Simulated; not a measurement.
**Molecular dynamics of CsTe2O6**

Input:

```yaml
crystal:
  lattice:
    - [0.0, 5.213838, 5.213838]
    - [5.213838, 0.0, 5.213838]
    - [5.213838, 5.213838, 0.0]
  atoms:
    - { symbol: Cs, position: [0.00229066, -0.03426146, 0.00423048] }
    - { symbol: Cs, position: [0.20572774, 0.27015415, 0.26842793] }
    - { symbol: Te, position: [0.13558776, 0.61935959, 0.62126879] }
    - { symbol: Te, position: [0.61990544, 0.14262988, 0.62017027] }
    - { symbol: Te, position: [0.63699494, 0.62470806, 0.12522209] }
    - { symbol: Te, position: [0.62985138, 0.63502629, 0.61454143] }
    - { symbol: O, position: [0.31307353, 0.69892003, 0.70088027] }
    - { symbol: O, position: [0.71309065, 0.31436267, 0.28774062] }
    - { symbol: O, position: [0.69504141, 0.71426137, 0.29286454] }
    - { symbol: O, position: [0.2929901, 0.29601831, 0.70441313] }
    - { symbol: O, position: [0.7032276, 0.31188439, 0.6844496] }
    - { symbol: O, position: [0.31923225, 0.69284833, 0.30905415] }
    - { symbol: O, position: [0.95230622, 0.53709902, 0.55411928] }
    - { symbol: O, position: [0.57352918, 0.92721294, 0.95264075] }
    - { symbol: O, position: [0.62919003, 0.5376532, 0.91950222] }
    - { symbol: O, position: [0.9518647, 0.93008611, 0.56051676] }
    - { symbol: O, position: [0.56053973, 0.93852105, 0.56002368] }
    - { symbol: O, position: [0.9664916, 0.5450652, 0.93548788] }
basis:
  ecutwfc: 420.0
kpoints:
  mp_grid: { grid: [2, 2, 2] }
hamiltonian:
  xc: pbe
scf:
  occupations: { method: fermi_dirac, width: 0.05 }
  lower_state_search: "off"
md:
  timestep: 1
  n_steps: 260
  ensemble: nve
  temperature: 650.0
  initial_velocities: maxwell_boltzmann
  seed: 990019
```

Run as:

```bash
$ dft run input.yaml --threads 2 --pin off --max-ram 5120MiB --backend cpu --events-out ev --progress --plain --runs-dir out
```

It goes on from the last frame of an earlier run, with new velocities.

Output, in part (step lines):

```
md step     0: t =     0.00 fs  T =   650.0 K  F+E_penalty+E_count = -46060.04406074 eV  E_kin = 1.428323 eV  conserved = -46058.61573775 eV  (11 SCF iters)
md step     1: t =     1.00 fs  T =   641.2 K  F+E_penalty+E_count = -46060.02484857 eV  E_kin = 1.409046 eV  conserved = -46058.61580304 eV  (9 SCF iters)
md step     2: t =     2.00 fs  T =   630.7 K  F+E_penalty+E_count = -46060.00171221 eV  E_kin = 1.385861 eV  conserved = -46058.61585110 eV  (9 SCF iters)
md step     3: t =     3.00 fs  T =   618.2 K  F+E_penalty+E_count = -46059.97433867 eV  E_kin = 1.358476 eV  conserved = -46058.61586315 eV  (9 SCF iters)
md step     4: t =     4.00 fs  T =   603.9 K  F+E_penalty+E_count = -46059.94294984 eV  E_kin = 1.327123 eV  conserved = -46058.61582701 eV  (9 SCF iters)
md step     5: t =     5.00 fs  T =   588.3 K  F+E_penalty+E_count = -46059.90845406 eV  E_kin = 1.292712 eV  conserved = -46058.61574195 eV  (4 SCF iters)
md step     6: t =     6.00 fs  T =   572.0 K  F+E_penalty+E_count = -46059.87245497 eV  E_kin = 1.256839 eV  conserved = -46058.61561609 eV  (4 SCF iters)
md step     7: t =     7.00 fs  T =   556.0 K  F+E_penalty+E_count = -46059.83713487 eV  E_kin = 1.221672 eV  conserved = -46058.61546321 eV  (3 SCF iters)
[... lines left out ...]
md step   259: t =   259.00 fs  T =   778.7 K  F+E_penalty+E_count = -46060.32716231 eV  E_kin = 1.711121 eV  conserved = -46058.61604120 eV  (3 SCF iters)
md step   260: t =   260.00 fs  T =   768.1 K  F+E_penalty+E_count = -46060.30390510 eV  E_kin = 1.687918 eV  conserved = -46058.61598699 eV  (9 SCF iters)
```

The steps, from the saved trajectory:

```
time (fs)  T (K)  potential energy less start (eV)  conserved less start (meV/atom)
      0.0    650                             0.000                             0.00
      8.0    541                             0.239                             0.02
     16.0    579                             0.156                             0.02
     24.0    731                            -0.178                            -0.03
     32.0    694                            -0.097                             0.02
     40.0    706                            -0.124                             0.01
     48.0    755                            -0.230                            -0.02
     56.0    647                             0.008                             0.01
     64.0    566                             0.186                             0.02
     72.0    602                             0.106                            -0.02
     80.0    551                             0.218                             0.02
     88.0    564                             0.189                             0.00
     96.0    562                             0.194                             0.01
    104.0    590                             0.133                             0.02
    112.0    663                            -0.028                            -0.01
    120.0    618                             0.070                             0.01
    128.0    545                             0.231                             0.01
    136.0    500                             0.330                             0.00
    144.0    438                             0.467                             0.03
    152.0    534                             0.256                             0.03
    160.0    764                            -0.250                            -0.02
    168.0    803                            -0.336                            -0.05
    176.0    599                             0.113                             0.05
    184.0    679                            -0.065                            -0.03
    192.0    633                             0.037                            -0.01
    200.0    495                             0.342                             0.04
    208.0    591                             0.130                             0.00
    216.0    659                            -0.021                            -0.02
    224.0    535                             0.253                             0.02
    232.0    476                             0.382                             0.03
    240.0    610                             0.088                            -0.01
    248.0    735                            -0.187                             0.00
    256.0    795                            -0.319                            -0.02
```

All steps were run. The conserved energy stayed within 0.054 meV per atom of its start (net change -0.014 meV per atom), so the integration is sound. A run of 0.26 ps of so small a system gives no equilibrium averages.

Mean squared displacements from the first frame to the last, about the centre of mass: Cs 0.22 Å², Te 0.01 Å², O 0.08 Å².

Last frame:

```xyz
18
Lattice="0.0000 5.2138 5.2138 5.2138 0.0000 5.2138 5.2138 5.2138 0.0000" Properties=species:S:1:pos:R:3
Cs 0.165 -0.115 0.095
Cs 2.452 2.731 2.698
Te 6.483 3.921 3.831
Te 3.950 6.514 3.829
Te 3.892 3.945 6.517
Te 6.502 6.478 6.537
O 7.187 5.064 5.336
O 3.133 5.397 5.155
O 5.266 5.390 7.318
O 5.146 5.069 2.989
O 5.311 7.345 5.140
O 5.233 3.079 5.050
O 5.705 8.017 7.596
O 10.008 7.707 7.890
O 7.850 7.583 5.752
O 7.826 7.814 9.766
O 7.900 5.651 7.862
O 7.793 9.996 7.937
```

The run took 19 min on 2 threads of Arm Neoverse V1, with other jobs on the host, peak memory 0.86 GiB.
